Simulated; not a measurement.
# Zr3BiAs2: one candidate of a structure search, part 4 of 4

Aim: relax a trial structure of Zr3BiAs2 and see where it ends.

DFT PBE, scalar-relativistic, plane waves, PAW. Earlier steps stand in the parts before.

**7. Relaxing again on a mesh for the new cell**

input.yaml reads:

```yaml
crystal:
  lattice:
    - [6.6746876826, 0.0, 0.0]
    - [-3.3373438413, 5.7804490955, 0.0]
    - [0.0, 0.0, 3.7701895994]
  atoms:
    - { symbol: Zr, position: [0.5, 0.0, 0.5] }
    - { symbol: Zr, position: [0.5, 0.5, 0.5] }
    - { symbol: Zr, position: [0.0, 0.5, 0.5] }
    - { symbol: Bi, position: [0.0, 0.0, 0.0] }
    - { symbol: As, position: [0.6666666667, 0.3333333333, 0.0] }
    - { symbol: As, position: [0.3333333333, 0.6666666667, 0.0] }
basis:
  ecutwfc: 420
kpoints:
  mp_grid: { grid: [6, 6, 10] }
hamiltonian:
  xc: pbe
scf:
  occupations: { method: gaussian, width: 0.1 }
output:
  forces: true
  stress: true
  eigenvalues: true
relax:
  adjacent_minimum: "off"
  f_tol: 0.01
  max_steps: 80
  cell: { stress_tol: 0.05 }
```

Command:

```bash
$ dft run input.yaml --threads 1 --pin off --max-ram 2048MiB --backend cpu --events-out ev --progress --plain --runs-dir out
```

Standard output:

```text
Warning: RAYON_NUM_THREADS=1 ignored (pool sized by the plan → 1); use --threads N
Engine: dft, x86_64-unknown-linux-gnu
Pseudopotentials: kind: paw
Pseudopotential: Zr, paw, valence charge 12, recommended cutoff 420 eV (normal), Zr.paw
Pseudopotential: Bi, paw, valence charge 15, recommended cutoff 420 eV (normal), Bi.paw
Pseudopotential: As, paw, valence charge 15, recommended cutoff 420 eV (normal), As.paw
Functional definition: PBE
  parameter kappa = 0.804
  parameter beta = 0.06672455060314922
  exchange = pbe_x(kappa = kappa, mu = beta*pi^2/3)
  correlation = pbe_c(beta = beta)
Crystal: 6 atoms, lattice volume = 145.464 Å³
Basis set: ecut = 420 eV, 2785 PW (Γ), exchange–correlation on 90×90×54 points (8 copies of the dense FFT grid, shifted against one another)
Bands: 49, of which v1, the nominal top of the filled ones, is band 41 counted from 1 (40 counted from 0)
Symmetry: 24 space group operations
Space group: P6/mmm (ITA 191), of the structure as read, at distance tolerance 5.3e-5 Å
k-points: 42 of 360
Non-local potential: Zr, projectors of the file, l = 0: 3, l = 1: 2, l = 2: 2, l = 3: 2
Non-local potential: Bi, projectors of the file, l = 0: 2, l = 1: 2, l = 2: 2, l = 3: 2
Non-local potential: As, projectors of the file, l = 0: 2, l = 1: 2, l = 2: 3, l = 3: 1
PAW form: soft (Blöchl's): semilocal exchange-correlation on the pseudo side does not see the compensation charge
PAW one-centre angular grid: Zr, 590 points (default); XC on 64 Gauss nodes
PAW one-centre angular grid: Bi, 590 points (default); XC on 64 Gauss nodes
PAW one-centre angular grid: As, 590 points (default); XC on 64 Gauss nodes
Initial density: superposition of atomic densities (neutral atoms: chi_scale 0, normalization atom), corrected by the library's trained network
Initial wavefunctions: pseudopotential atomic-orbital guess
Functional: x = pbe(κ = 0.804, μ = 0.2195149727645171), c = pbe(β = 0.06672455060314922)
SCF iter   1: F=—  HF=-34663.487984 eV  |F-HF|=—  |Δ(HF+E_count)|=         —  Δρ=2.98e-3  dr2=1.60e-2  ethr=1.77e-3  ⟨swp⟩=5.9  Hψ=7673  notcnv=0
preconditioner: auto → Kerker (q_TF=auto, 2.475 Å⁻¹)  [metal: Δε(μ)=0.017 eV  Ē_g=5.968 eV  σ=0.100 eV  W_gap=0.09  n_scr=32 (ndim 8)  ℏωp=16.0 eV  f_vac=0.000  D(μ)=4.93/eV (n_scr^D=32)]
SCF iter   2: F=—  HF=-34663.486848 eV  |F-HF|=—  |Δ(HF+E_count)|=   1.14e-3  Δρ=1.76e-3  dr2=4.99e-3  ethr=1.98e-5  ⟨swp⟩=2.4  Hψ=3560  notcnv=0
SCF iter   3: F=—  HF=-34663.486930 eV  |F-HF|=—  |Δ(HF+E_count)|=   8.21e-5  Δρ=4.53e-4  dr2=4.40e-4  ethr=6.16e-6  ⟨swp⟩=2.0  Hψ=3546  notcnv=0
SCF iter   4: F=—  HF=-34663.486596 eV  |F-HF|=—  |Δ(HF+E_count)|=   3.35e-4  Δρ=1.94e-4  dr2=7.82e-5  ethr=5.43e-7  ⟨swp⟩=2.0  Hψ=3535  notcnv=0
SCF iter   5: F=—  HF=-34663.486570 eV  |F-HF|=—  |Δ(HF+E_count)|=   2.56e-5  Δρ=6.41e-5  dr2=6.22e-6  ethr=9.66e-8  ⟨swp⟩=2.2  Hψ=3314  notcnv=0
SCF iter   6: F=—  HF=-34663.486571 eV  |F-HF|=—  |Δ(HF+E_count)|=   7.12e-7  Δρ=1.43e-5  dr2=3.47e-7  ethr=7.69e-9  ⟨swp⟩=2.0  Hψ=3568  notcnv=0
SCF iter   7: F=-34663.486571 eV  HF=-34663.486571 eV  |F-HF|=4.35e-9  |Δ(HF+E_count)|=   3.74e-8  Δρ=3.36e-6  dr2=2.01e-8  ethr=1.23e-10  ⟨swp⟩=9.3  Hψ=8724  notcnv=0
SCF 1 converged in 7 iterations: F = -34663.486571 eV  dr2 = 2.01e-8
relax step   1: F+E_penalty+E_count = -34663.48657069 eV  Δ(F+E_penalty+E_count) = +0.000e0 eV  max|allowed force component| = 4.530e-18 eV/Å  Δτ_max = 0.0000 Å  P = +0.021 GPa  Ω = 145.464 Å³  (7 SCF iters, dr2 threshold 1.00e-7 eV, accepted)
Crystal: 6 atoms, lattice volume = 145.764 Å³
Basis set: ecut = 420 eV, 2857 PW (Γ), exchange–correlation on 90×90×54 points (8 copies of the dense FFT grid, shifted against one another)
Initial density: handed on by an earlier stage of this run
Initial wavefunctions: those handed on with the density
iter 1 solved again at ethr=3.74e-6 eV; its pass at ethr=3.10e-3 eV (dr2=3.03e-3 eV) is discarded
SCF iter   1: F=—  HF=-34663.491129 eV  |F-HF|=—  |Δ(HF+E_count)|=         —  Δρ=1.03e-3  dr2=3.31e-3  ethr=3.74e-6  ⟨swp⟩=2.2  Hψ=9742  notcnv=0
preconditioner: auto → Kerker (q_TF=auto, 2.474 Å⁻¹)  [metal: Δε(μ)=0.067 eV  Ē_g=5.973 eV  σ=0.100 eV  W_gap=0.34  n_scr=32 (ndim 8)  ℏωp=16.0 eV  f_vac=0.000  D(μ)=4.86/eV (n_scr^D=32)]
SCF iter   2: F=—  HF=-34663.490547 eV  |F-HF|=—  |Δ(HF+E_count)|=   5.83e-4  Δρ=6.06e-4  dr2=1.25e-3  ethr=3.74e-6  ⟨swp⟩=1.6  Hψ=2095  notcnv=0
SCF iter   3: F=—  HF=-34663.490196 eV  |F-HF|=—  |Δ(HF+E_count)|=   3.51e-4  Δρ=1.42e-4  dr2=9.04e-5  ethr=1.55e-6  ⟨swp⟩=2.0  Hψ=3463  notcnv=0
SCF iter   4: F=—  HF=-34663.490150 eV  |F-HF|=—  |Δ(HF+E_count)|=   4.58e-5  Δρ=7.20e-5  dr2=1.28e-5  ethr=1.12e-7  ⟨swp⟩=2.0  Hψ=3627  notcnv=0
SCF iter   5: F=—  HF=-34663.490148 eV  |F-HF|=—  |Δ(HF+E_count)|=   2.05e-6  Δρ=2.78e-5  dr2=1.46e-6  ethr=1.58e-8  ⟨swp⟩=2.0  Hψ=2418  notcnv=0
SCF iter   6: F=-34663.490148 eV  HF=-34663.490148 eV  |F-HF|=5.97e-9  |Δ(HF+E_count)|=   7.66e-9  Δρ=6.46e-6  dr2=6.14e-8  ethr=6.84e-10  ⟨swp⟩=6.0  Hψ=7481  notcnv=0
SCF 2 converged in 6 iterations: F = -34663.490148 eV  dr2 = 6.14e-8
relax step   2: F+E_penalty+E_count = -34663.49014790 eV  Δ(F+E_penalty+E_count) = -3.577e-3 eV  max|allowed force component| = 9.059e-18 eV/Å  Δτ_max = 0.0000 Å  P = +0.079 GPa  Ω = 145.764 Å³  energy of the carried Pulay correction = -4.010e-5 eV  (6 SCF iters, dr2 threshold 5.54e-7 eV, accepted)
Crystal: 6 atoms, lattice volume = 146.168 Å³
iter 1 solved again at ethr=7.91e-7 eV; its pass at ethr=3.10e-3 eV (dr2=6.41e-4 eV) is discarded
SCF iter   1: F=—  HF=-34663.490418 eV  |F-HF|=—  |Δ(HF+E_count)|=         —  Δρ=4.19e-4  dr2=6.72e-4  ethr=7.91e-7  ⟨swp⟩=2.1  Hψ=8961  notcnv=0
preconditioner: auto → Kerker (q_TF=auto, 2.473 Å⁻¹)  [metal: Δε(μ)=0.069 eV  Ē_g=5.959 eV  σ=0.100 eV  W_gap=0.35  n_scr=32 (ndim 8)  ℏωp=16.0 eV  f_vac=0.000  D(μ)=4.75/eV (n_scr^D=32)]
SCF iter   2: F=—  HF=-34663.490301 eV  |F-HF|=—  |Δ(HF+E_count)|=   1.17e-4  Δρ=2.12e-4  dr2=1.55e-4  ethr=7.91e-7  ⟨swp⟩=1.9  Hψ=2170  notcnv=0
SCF iter   3: F=—  HF=-34663.490257 eV  |F-HF|=—  |Δ(HF+E_count)|=   4.35e-5  Δρ=6.27e-5  dr2=1.37e-5  ethr=1.91e-7  ⟨swp⟩=2.7  Hψ=3349  notcnv=0
SCF iter   4: F=—  HF=-34663.490245 eV  |F-HF|=—  |Δ(HF+E_count)|=   1.20e-5  Δρ=2.33e-5  dr2=1.54e-6  ethr=1.69e-8  ⟨swp⟩=2.0  Hψ=3620  notcnv=0
SCF iter   5: F=—  HF=-34663.490245 eV  |F-HF|=—  |Δ(HF+E_count)|=   6.39e-7  Δρ=1.10e-5  dr2=2.63e-7  ethr=1.90e-9  ⟨swp⟩=2.0  Hψ=3626  notcnv=0
SCF iter   6: F=-34663.490244 eV  HF=-34663.490245 eV  |F-HF|=6.02e-9  |Δ(HF+E_count)|=   1.50e-8  Δρ=2.62e-6  dr2=1.81e-8  ethr=5.32e-11  ⟨swp⟩=3.2  Hψ=8040  notcnv=0
SCF 3 converged in 6 iterations: F = -34663.490244 eV  dr2 = 1.81e-8
relax step   3: F+E_penalty+E_count = -34663.49024450 eV  Δ(F+E_penalty+E_count) = -9.660e-5 eV  max|allowed force component| = 9.758e-18 eV/Å  Δτ_max = 0.0000 Å  P = -0.097 GPa  Ω = 146.168 Å³  energy of the carried Pulay correction = -1.013e-4 eV  (6 SCF iters, dr2 threshold 4.31e-8 eV, accepted)
Crystal: 6 atoms, lattice volume = 145.975 Å³
iter 1 solved again at ethr=1.42e-7 eV; its pass at ethr=3.10e-3 eV (dr2=1.15e-4 eV) is discarded
SCF iter   1: F=—  HF=-34663.490357 eV  |F-HF|=—  |Δ(HF+E_count)|=         —  Δρ=1.41e-4  dr2=1.18e-4  ethr=1.42e-7  ⟨swp⟩=2.3  Hψ=8611  notcnv=0
preconditioner: auto → Kerker (q_TF=auto, 2.473 Å⁻¹)  [metal: Δε(μ)=0.066 eV  Ē_g=5.959 eV  σ=0.100 eV  W_gap=0.33  n_scr=32 (ndim 8)  ℏωp=16.0 eV  f_vac=0.000  D(μ)=4.79/eV (n_scr^D=32)]
SCF iter   2: F=—  HF=-34663.490343 eV  |F-HF|=—  |Δ(HF+E_count)|=   1.43e-5  Δρ=6.43e-5  dr2=2.56e-5  ethr=1.42e-7  ⟨swp⟩=1.7  Hψ=2133  notcnv=0
SCF iter   3: F=—  HF=-34663.490335 eV  |F-HF|=—  |Δ(HF+E_count)|=   8.03e-6  Δρ=1.92e-5  dr2=1.75e-6  ethr=3.16e-8  ⟨swp⟩=1.9  Hψ=2170  notcnv=0
SCF iter   4: F=—  HF=-34663.490334 eV  |F-HF|=—  |Δ(HF+E_count)|=   4.18e-7  Δρ=6.49e-6  dr2=1.05e-7  ethr=2.16e-9  ⟨swp⟩=2.0  Hψ=3629  notcnv=0
SCF iter   5: F=-34663.490334 eV  HF=-34663.490334 eV  |F-HF|=3.19e-9  |Δ(HF+E_count)|=   5.34e-8  Δρ=3.31e-6  dr2=1.84e-8  ethr=3.34e-11  ⟨swp⟩=5.1  Hψ=7544  notcnv=0
SCF 4 converged in 5 iterations: F = -34663.490334 eV  dr2 = 1.84e-8
relax step   4: F+E_penalty+E_count = -34663.49033408 eV  Δ(F+E_penalty+E_count) = -8.958e-5 eV  max|allowed force component| = 9.758e-18 eV/Å  Δτ_max = 0.0000 Å  P = +0.010 GPa  Ω = 145.975 Å³  energy of the carried Pulay correction = -7.146e-5 eV  (5 SCF iters, dr2 threshold 2.70e-8 eV, accepted)
Basis set: ecut = 420 eV, 2857 PW (Γ), exchange–correlation on 90×90×50 points (8 copies of the dense FFT grid, shifted against one another)
Initial wavefunctions: pseudopotential atomic-orbital guess (no wavefunctions were taken with the density)
iter 1 solved again at ethr=2.75e-8 eV; its pass at ethr=3.10e-3 eV (dr2=2.23e-5 eV) is discarded
SCF iter   1: F=—  HF=-34663.490464 eV  |F-HF|=—  |Δ(HF+E_count)|=         —  Δρ=4.54e-5  dr2=1.10e-7  ethr=2.75e-8  ⟨swp⟩=3.6  Hψ=13945  notcnv=0
preconditioner: auto → Kerker (q_TF=auto, 2.473 Å⁻¹)  [metal: Δε(μ)=0.067 eV  Ē_g=5.960 eV  σ=0.100 eV  W_gap=0.34  n_scr=32 (ndim 8)  ℏωp=16.0 eV  f_vac=0.000  D(μ)=4.79/eV (n_scr^D=32)]
SCF iter   2: F=—  HF=-34663.490424 eV  |F-HF|=—  |Δ(HF+E_count)|=   3.97e-5  Δρ=2.32e-5  dr2=3.47e-8  ethr=1.36e-10  ⟨swp⟩=2.0  Hψ=3729  notcnv=0
SCF iter   3: F=—  HF=-34663.490429 eV  |F-HF|=—  |Δ(HF+E_count)|=   4.46e-6  Δρ=1.57e-6  dr2=1.95e-9  ethr=4.28e-11  ⟨swp⟩=2.6  Hψ=3416  notcnv=0
SCF iter   4: F=—  HF=-34663.490429 eV  |F-HF|=—  |Δ(HF+E_count)|=   8.51e-9  Δρ=7.96e-7  dr2=6.72e-10  ethr=2.41e-12  ⟨swp⟩=2.0  Hψ=3585  notcnv=0
SCF iter   5: F=-34663.490429 eV  HF=-34663.490429 eV  |F-HF|=2.91e-11  |Δ(HF+E_count)|=   3.30e-9  Δρ=1.65e-7  dr2=5.66e-11  ethr=1.00e-12  ⟨swp⟩=3.6  Hψ=8331  notcnv=0
SCF 5 converged in 5 iterations: F = -34663.490429 eV  dr2 = 5.66e-11
relax step   5: F+E_penalty+E_count = -34663.49042869 eV  Δ(F+E_penalty+E_count) = -9.461e-5 eV  max|allowed force component| = 9.758e-18 eV/Å  Δτ_max = 0.0000 Å  P = +0.010 GPa  Ω = 145.975 Å³  stress off target by 1.40e-2 GPa  SCF on the basis re-selected at this cell (its energy is not comparable with the rows above)  (5 SCF iters)
basis re-selected at this cell: Δ(F+E_penalty+E_count) = -9.461e-5 eV, ΔP = -0.000 GPa vs the last step (what re-selecting the basis moved, of the pressure what is left beyond the Pulay correction that the steps carried, after the strain that the cell walked since its last selection, with what the two solves' SCF thresholds leave and, on support functions, any second-order correction that the steps lacked; it is no measure of the basis error at this ecutwfc). The dense FFT grid was sized anew with the basis: this SCF ran on 45×45×25 points, the steps before it on 45×45×27, so part of this shift can come from that change (see relax.cell in the input reference). This SCF's stress stands 1.40e-2 GPa from its target on what of the cell is left free (relax.cell.stress_tol is 5.00e-2 GPa) and its largest allowed force component is 9.76e-18 eV/Å (relax.f_tol is 1.00e-2 eV/Å): within both
SCF converged after 5 iterations
Free energy (F): -34663.490429 eV
Harris-Foulkes:  -34663.490429 eV  (|F-HF|=2.91e-11)
Internal energy: -34663.466480 eV  (E = F + TS)
E sigma→0 (E₀):  -34663.478454 eV
Entropy (-TS):   -0.023949 eV (-3.991 meV/atom)
Fermi energy:    12.311576 eV
--- Per-component energies (eV) ---
  E_band       = -842.779833
  E_kinetic    = 1509.912517
  E_local      = -7412.878653  (includes V_loc(G=0)·N_el)
  E_nonlocal   = -541.111642
  E_hartree    = 3271.706028
  E_xc         = -796.269923
  E_vxc        = -877.819070  (∫ρ·V_xc dr)
  E_paw        = -23196.443056  (= ΣΔE_a)
  E_vpaw       = -64.294376  (= ΣTr[D̂ρ^β])
  E_aug_tail   = -0.000343  (compensation charges beyond the density's cutoff)
  E_ewald      = -7498.381409
  E_smearing   = -0.023949  (= −TS)
  E_closure    = 0.000000  (closes the sum)
  Σ components = -34663.490429   (vs F -34663.490429, Δ=0.00e0)
--- Forces (eV/Å), atoms counted from 1 ---
  atom   1  Zr     0.00000000    -0.00000000     0.00000000
  atom   2  Zr     0.00000000     0.00000000     0.00000000
  atom   3  Zr    -0.00000000    -0.00000000     0.00000000
  atom   4  Bi    -0.00000000     0.00000000     0.00000000
  atom   5  As    -0.00000000    -0.00000000    -0.00000000
  atom   6  As    -0.00000000     0.00000000     0.00000000
  max |Σ_I F_I| component: 2.31e-18 eV/Å
--- Stress (GPa, compression-positive) ---
        0.008002      -0.000000      -0.000000
        0.000000       0.008002      -0.000000
       -0.000000      -0.000000       0.014036
  P = ⅓ Tr σ = 0.0100 GPa (0.100 kbar)
--- Band table (eV; the first three rows and the last of 42) ---
  k-point 0: bands = ["-36.9888", "-36.9467", "-36.9467", "-23.0448", "-23.0448", "-23.0411", "-23.0411", "-23.0298", "-23.0298", "-23.0293", "-23.0293", "-23.0256", "-23.0244", "-15.2922", "-15.1471", "-15.1471", "-15.0462", "-14.9690", "-14.9690", "-14.9453", "-14.7875", "-14.7875", "-10.3469", "-10.2857", "-10.2857", "-10.2694", "-10.2694", "0.0528", "1.7652", "1.8518", "7.3878", "7.3878", "8.3895", "9.0670", "9.0670", "10.1397", "11.2926", "11.2926", "11.4582", "12.1208", "12.7716", "12.7716", "12.8677", "12.8677", "14.0016", "14.0016", "14.4589", "14.4589", "14.7157"]
  k-point 1: bands = ["-36.9880", "-36.9460", "-36.9460", "-23.0444", "-23.0444", "-23.0416", "-23.0416", "-23.0298", "-23.0298", "-23.0295", "-23.0295", "-23.0250", "-23.0240", "-15.2879", "-15.1452", "-15.1452", "-15.0631", "-14.9827", "-14.9827", "-14.9444", "-14.7855", "-14.7855", "-10.3398", "-10.2878", "-10.2878", "-10.2692", "-10.2692", "0.1595", "1.7683", "1.8387", "7.5411", "7.5411", "8.4921", "8.9781", "8.9781", "9.5668", "11.3456", "11.3456", "11.6612", "11.9526", "12.2186", "12.2186", "13.4241", "13.4241", "14.0373", "14.0373", "14.4450", "14.6661", "14.6661"]
  k-point 2: bands = ["-36.9859", "-36.9443", "-36.9443", "-23.0432", "-23.0432", "-23.0428", "-23.0428", "-23.0298", "-23.0298", "-23.0295", "-23.0295", "-23.0235", "-23.0230", "-15.2767", "-15.1403", "-15.1403", "-15.1072", "-15.0182", "-15.0182", "-14.9421", "-14.7801", "-14.7801", "-10.3214", "-10.2931", "-10.2931", "-10.2685", "-10.2685", "0.4597", "1.5606", "2.0464", "7.9801", "7.9801", "8.4710", "8.7399", "8.7399", "8.7507", "10.9339", "11.4674", "11.4674", "11.8561", "11.8561", "12.4426", "13.6536", "13.6536", "14.1301", "14.1301", "14.2110", "14.3502", "15.4187"]
  k-point 41: bands = ["-36.9601", "-36.9601", "-36.9398", "-23.0458", "-23.0429", "-23.0429", "-23.0398", "-23.0319", "-23.0303", "-23.0303", "-23.0286", "-23.0200", "-23.0200", "-15.1654", "-15.1654", "-15.1099", "-15.0927", "-15.0758", "-15.0758", "-14.9677", "-14.9677", "-14.8031", "-10.3079", "-10.3079", "-10.2732", "-10.2671", "-10.2671", "1.3856", "1.3856", "2.3777", "7.4910", "7.4910", "8.7611", "8.7611", "9.1242", "9.2624", "9.3330", "11.8676", "11.9595", "11.9595", "12.4013", "12.4013", "13.2497", "13.4571", "13.4571", "13.5279", "13.5279", "14.5852", "15.0013"]
--- Relaxed structure (4 steps of the walk, 4 accepted, 1 SCFs on fresh bases) ---
  F+E_penalty+E_count = -34663.49042869 eV   max|allowed force component| = 9.758e-18 eV/Å   (the final SCF, on the basis selected at the relaxed cell)
  cell:  # Å, volume = 145.9754 Å³
    - [6.718653680027992, 0.0, 4.073817887605482e-34]
    - [-3.359326840013996, 5.818524766134048, 7.1359684869475575e-34]
    - [2.7613095731236625e-34, 5.982837408434602e-34, 3.734088033619322]
  atoms:
    - { symbol: Zr, position: [0.5, 9.110390221760385e-37, 0.5] }
    - { symbol: Zr, position: [0.5, 0.5, 0.5] }
    - { symbol: Zr, position: [-4.625556441372676e-35, 0.5, 0.5] }
    - { symbol: Bi, position: [2.5137516804969834e-35, 2.1821553721645024e-35, -7.804363396100483e-36] }
    - { symbol: As, position: [0.6666666666666667, 0.3333333333333333, -2.4832065351229143e-36] }
    - { symbol: As, position: [0.3333333333333333, 0.6666666666666667, -1.312552025707809e-35] }
```

It took 2.2 min on 1 thread of Intel Xeon Platinum 8259CL at 2.50GHz (Skylake/Cascade Lake), shared host; peak memory 0.63 GiB.

The steps of the relaxation:

| step | energy from step 1 (eV/cell) | largest force component (eV/Å) | pressure (GPa) | volume (Å³) |
| --- | --- | --- | --- | --- |
| 1 | 0.0000 | 0.0000 | 0.02 | 145.46 |
| 2 | -0.0036 | 0.0000 | 0.08 | 145.76 |
| 3 | -0.0037 | 0.0000 | -0.10 | 146.17 |
| 4 | -0.0038 | 0.0000 | 0.01 | 145.98 |
| 5 | -0.0039 | 0.0000 | 0.01 | 145.98 |

Step 1 is the start. Step 5 repeats the geometry before it on a plane-wave basis chosen anew for that cell, so its energy need not be comparable with the rows above.

|  | before | after | change |
| --- | --- | --- | --- |
| a (Å) | 6.675 | 6.719 | +0.7 % |
| b (Å) | 6.675 | 6.719 | +0.7 % |
| c (Å) | 3.770 | 3.734 | -1.0 % |
| volume (Å³/atom) | 24.24 | 24.33 | +0.4 % |
| shortest distance (Å) | 2.696 | 2.692 | -0.1 % |
| space group (0.01 Å) | P6/mmm | P6/mmm | same |

Forces and stress were held to the start's 24 operations: a distortion of lower symmetry was not tested.

**8. What came out**

This closing draws on all 4 parts. Changes of volume or cell count from the first structure of part 1.

```
                              quantity                                                                       value
symmetry at the end (tolerance 0.05 Å)                                                space group P6/mmm (No. 191)
                     conventional cell  a = 6.719 Å, b = 6.719 Å, c = 3.734 Å, α = 90.00°, β = 90.00°, γ = 120.00°
                                volume                                                               24.33 Å³/atom
              energy over the elements                                                               -0.53 eV/atom
                       gap on the mesh                                                                none (metal)
```

The space group P6/mmm (No. 191) is kept, and the volume per atom grows by 8.7 % from the first guess. A negative formation energy is needed for stability but isn't enough; other structures and compounds were not set against it here. No finished test with a distortion of lower symmetry is shown, so the end may be a saddle point. The runs treat Bi without spin-orbit coupling. Other magnetic orders were not searched.
